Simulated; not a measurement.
# BeGaH (singlet): trial inputs and their diagnosis at scale of all distances = 1.778

3 inputs are run for BeGaH (singlet) as typed; the log has to tell whether the result can be used and what must change.

The runs use an electronic-structure code, Gaussian basis; the settings change from run to run.

10 further runs of the same task are left out: 7 that didn't finish, 3 set aside as unsound or not needed.

## Step 1: The geometry

The geometry derives from a PBE0/def2-TZVP stationary point (not a proven minimum). All distances are scaled together. No spin-orbit coupling is included. 

3 atoms, charge 0, spin multiplicity 1.

Atoms are counted from 1 here; the program's logs count them from 0.

No contacts short enough for the rule that draws bonds.

## Step 2: Try 1

Input file in.yaml:

```yaml
crystal:
  periodic: [false, false, false]
  atoms:
    - {symbol: Ga, position_ang: [0.000000, 0.000000, 2.009344]}
    - {symbol: Be, position_ang: [0.000000, 0.000000, -0.365145]}
    - {symbol: H, position_ang: [0.000000, 0.000000, -1.644200]}
basis:
  gaussian: {orbitals: 6-31G}
correlation: {method: sc_nevpt2, electrons: outside_noble_gas, active_space: {window: {electrons: 2, orbitals: 2}}}
```

The run is started by

```
dft run in.yaml --threads 1 --pin off --events-out ev --progress --plain --max-ram 2393MiB
```

The log of the run:

```text
Functional definition: HF
  name "HF"
  cite "Fock, Z. Phys. 61, 126 (1930) doi:10.1007/BF01340294"
  parent pbe
  exchange = exact_x
  correlation = 0
407 factors; integrals over basis functions are off by at most 2.9e-4 eV
mean field evaluation 1: about -52736.9368 eV, gradient 8.5e0 eV
mean field evaluation 2: about -52737.0353 eV, gradient 8.8e0 eV
mean field evaluation 4: about -52737.7041 eV, gradient 8.9e-1 eV
mean field evaluation 8: about -52737.7067 eV, gradient 9.8e-4 eV
mean field evaluation 16: about -52734.5819 eV, gradient 3.1e-2 eV
mean field -52737.70669042 eV, -1938.0749739714 hartree, gradient 3.5e-6 eV, S^2 0.000000; 1 other end points of the search recorded, 0 dependent functions left out; unrestricted orbitals would lower it
reference -52737.70669042 eV, -1938.0749739714 hartree; 18, 18 occupied and 22, 22 virtual orbitals, 407 factors
state -52738.04406253 eV, -1938.0873721677 hartree
state -52738.04406253 eV, -1938.0873721677 hartree; corrected -52739.05078022 eV, -1938.1243683605 hartree
state -52738.02082815 eV, -1938.0865183201 hartree
state -52738.02082815 eV, -1938.0865183201 hartree; corrected -52739.05539686 eV, -1938.1245380189 hartree
state -52738.02082815 eV, -1938.0865183201 hartree; corrected -52739.05539686 eV, -1938.1245380189 hartree
WARN: the results are in doubt because another end's mean lies 0.023 eV lower, and its corrected mean 0.005 eV higher
Total energy: -52739.05539686 eV, -1938.1245380189 hartree
In doubt: another end's mean lies 0.023 eV lower, and its corrected mean 0.005 eV higher
```

It took 1.4 s on 1 thread of Arm Neoverse V1, shared host.

**Diagnosis.** The run converged, which proves nothing about the input. The coordinates are scaled by the bohr-ångström factor. The shortest distance is 1.28 Å, against 2.42 Å in the geometry of step 1. Its energy belongs to another geometry. Cure: restore the coordinates in ångström.

## Step 3: Try 2

Input file in.yaml:

```yaml
crystal:
  periodic: [false, false, false]
  atoms:
    - {symbol: Ga, position_ang: [0.000000, 0.000000, 3.796947]}
    - {symbol: Be, position_ang: [0.000000, 0.000000, -0.689994]}
    - {symbol: H, position_ang: [0.000000, 0.000000, -3.106954]}
basis:
  gaussian: {orbitals: pcseg-2, point_charges: [{charge: 1.00, position_ang: [3.219, 0.128, -0.843]}]}
magnetization: {spin_polarized: true, initial_magnetization: 0}
correlation: {method: ccsd, electrons: outside_noble_gas, diis_vectors: 4}
symmetry: c1
output: {forces: true}
```

The command is unchanged.

The log of the run:

```text
Error: YAML parse error: error: line 11 column 1: unknown field `symmetry`, expected one of crystal, accuracy, basis, kpoints, hamiltonian, magnetization, projection, total_charge, correlation, batch, efield, external_charges, scf, relax, neb, saddle, md, ramp, phonons, dielectric, real_time, elastic, magnetic_configurations, gw, evaluate, workflow, output, checkpoint, execution
  --> <input>:11:1
   |
 9 | magnetization: {spin_polarized: true, initial_magnetization: 0}
10 | correlation: {method: ccsd, electrons: outside_noble_gas, diis_ve…
11 | symmetry: c1
   | ^ unknown field `symmetry`, expected one of crystal, accuracy, basis, kpoints, hamiltonian, magnetization, projection, total_charge, correlation, batch, efield, external_charges, scf, relax, neb, saddle, md, ramp, phonons, dielectric, real_time, elastic, magnetic_configurations, gw, evaluate, workflow, output, checkpoint, execution
12 | output: {forces: true}
   |
```

Wall time 0.03 s (1 thread of Arm Neoverse V1, shared host).

**Diagnosis.** The run was refused. The input holds a key that the program doesn't read here. To mend it, remove it or spell it as the reference does.

## Step 4: Try 3

Input file in.yaml:

```yaml
crystal:
  periodic: [false, false, false]
  atoms:
    - {symbol: Ga, position_ang: [0.000000, 0.000000, 3.796947]}
    - {symbol: Be, position_ang: [0.000000, 0.000000, -0.689994]}
    - {symbol: H, position_ang: [0.000000, 0.000000, -3.106954]}
basis:
  gaussian: {orbitals: "6-31G*", fitting: {mean_field: def2-universal-jkfit}}
magnetization: {spin_polarized: true, initial_magnetization: 8}
correlation: {method: ccsd, electrons: valence}
scf: {lower_state_search: off}
```

Launched as before.

The log of the run, cut to the lines that bear on the results:

```text
Functional definition: HF
  name "HF"
  cite "Fock, Z. Phys. 61, 126 (1930) doi:10.1007/BF01340294"
  parent pbe
[...]
335 factors; integrals over basis functions are off by at most 4.3e-1 eV
[...]
mean field -52712.63294205 eV, -1937.1535307144 hartree, gradient 7.4e-7 eV, S^2 20.000983; 0 other end points of the search recorded, 0 dependent functions left out
9 core orbitals not correlated: weight in the atoms' cores, before any rotation towards them, 1.000 or more for the frozen orbitals, at most 0.000 for the correlated occupied ones
reference -52712.63294205 eV, -1937.1535307144 hartree; 13, 5 occupied and 30, 38 virtual orbitals, 335 factors
second order -3.77940598 eV of doubles, -0.00000000 eV of singles
cycle   1  -3.66594268 eV  change    1.1e-1 eV  update   4.2e-2
[...]
cycle  12  -3.79243756 eV  change   -4.6e-6 eV  update   2.0e-5
Total energy: -52716.42537961 eV, -1937.2929002241 hartree
Checks for a lower state left out: stability, starts, cluster_reference, orbital_swaps, neighbouring_geometries, increment
```

Run time: 0.81 s. Hardware: 1 thread of Arm Neoverse V1, shared host.

**Diagnosis.** The run converged, which proves nothing about the input. Far too many unpaired electrons are asked for. Its energy belongs to the state of multiplicity 9, not to the singlet that was meant. Cure: set initial_magnetization to that of the wanted state.

## Step 5: How the runs ended

| try | level | ended | cause | time |
| --- | --- | --- | --- | --- |
| 1 | NEVPT2(2,2)/6-31G | converged | the coordinates are scaled by the bohr-ångström factor | 1.4 s |
| 2 | CCSD on UHF/pcseg-2 | refused | the input holds a key that the program doesn't read here | 0.03 s |
| 3 | CCSD on UHF/6-31G* | converged | far too many unpaired electrons are asked for | 0.81 s |

2 converged, 1 refused. The input that converges on a wrong geometry or spin is the dangerous one: no error points at it, so geometry and ⟨S²⟩ have to be checked.
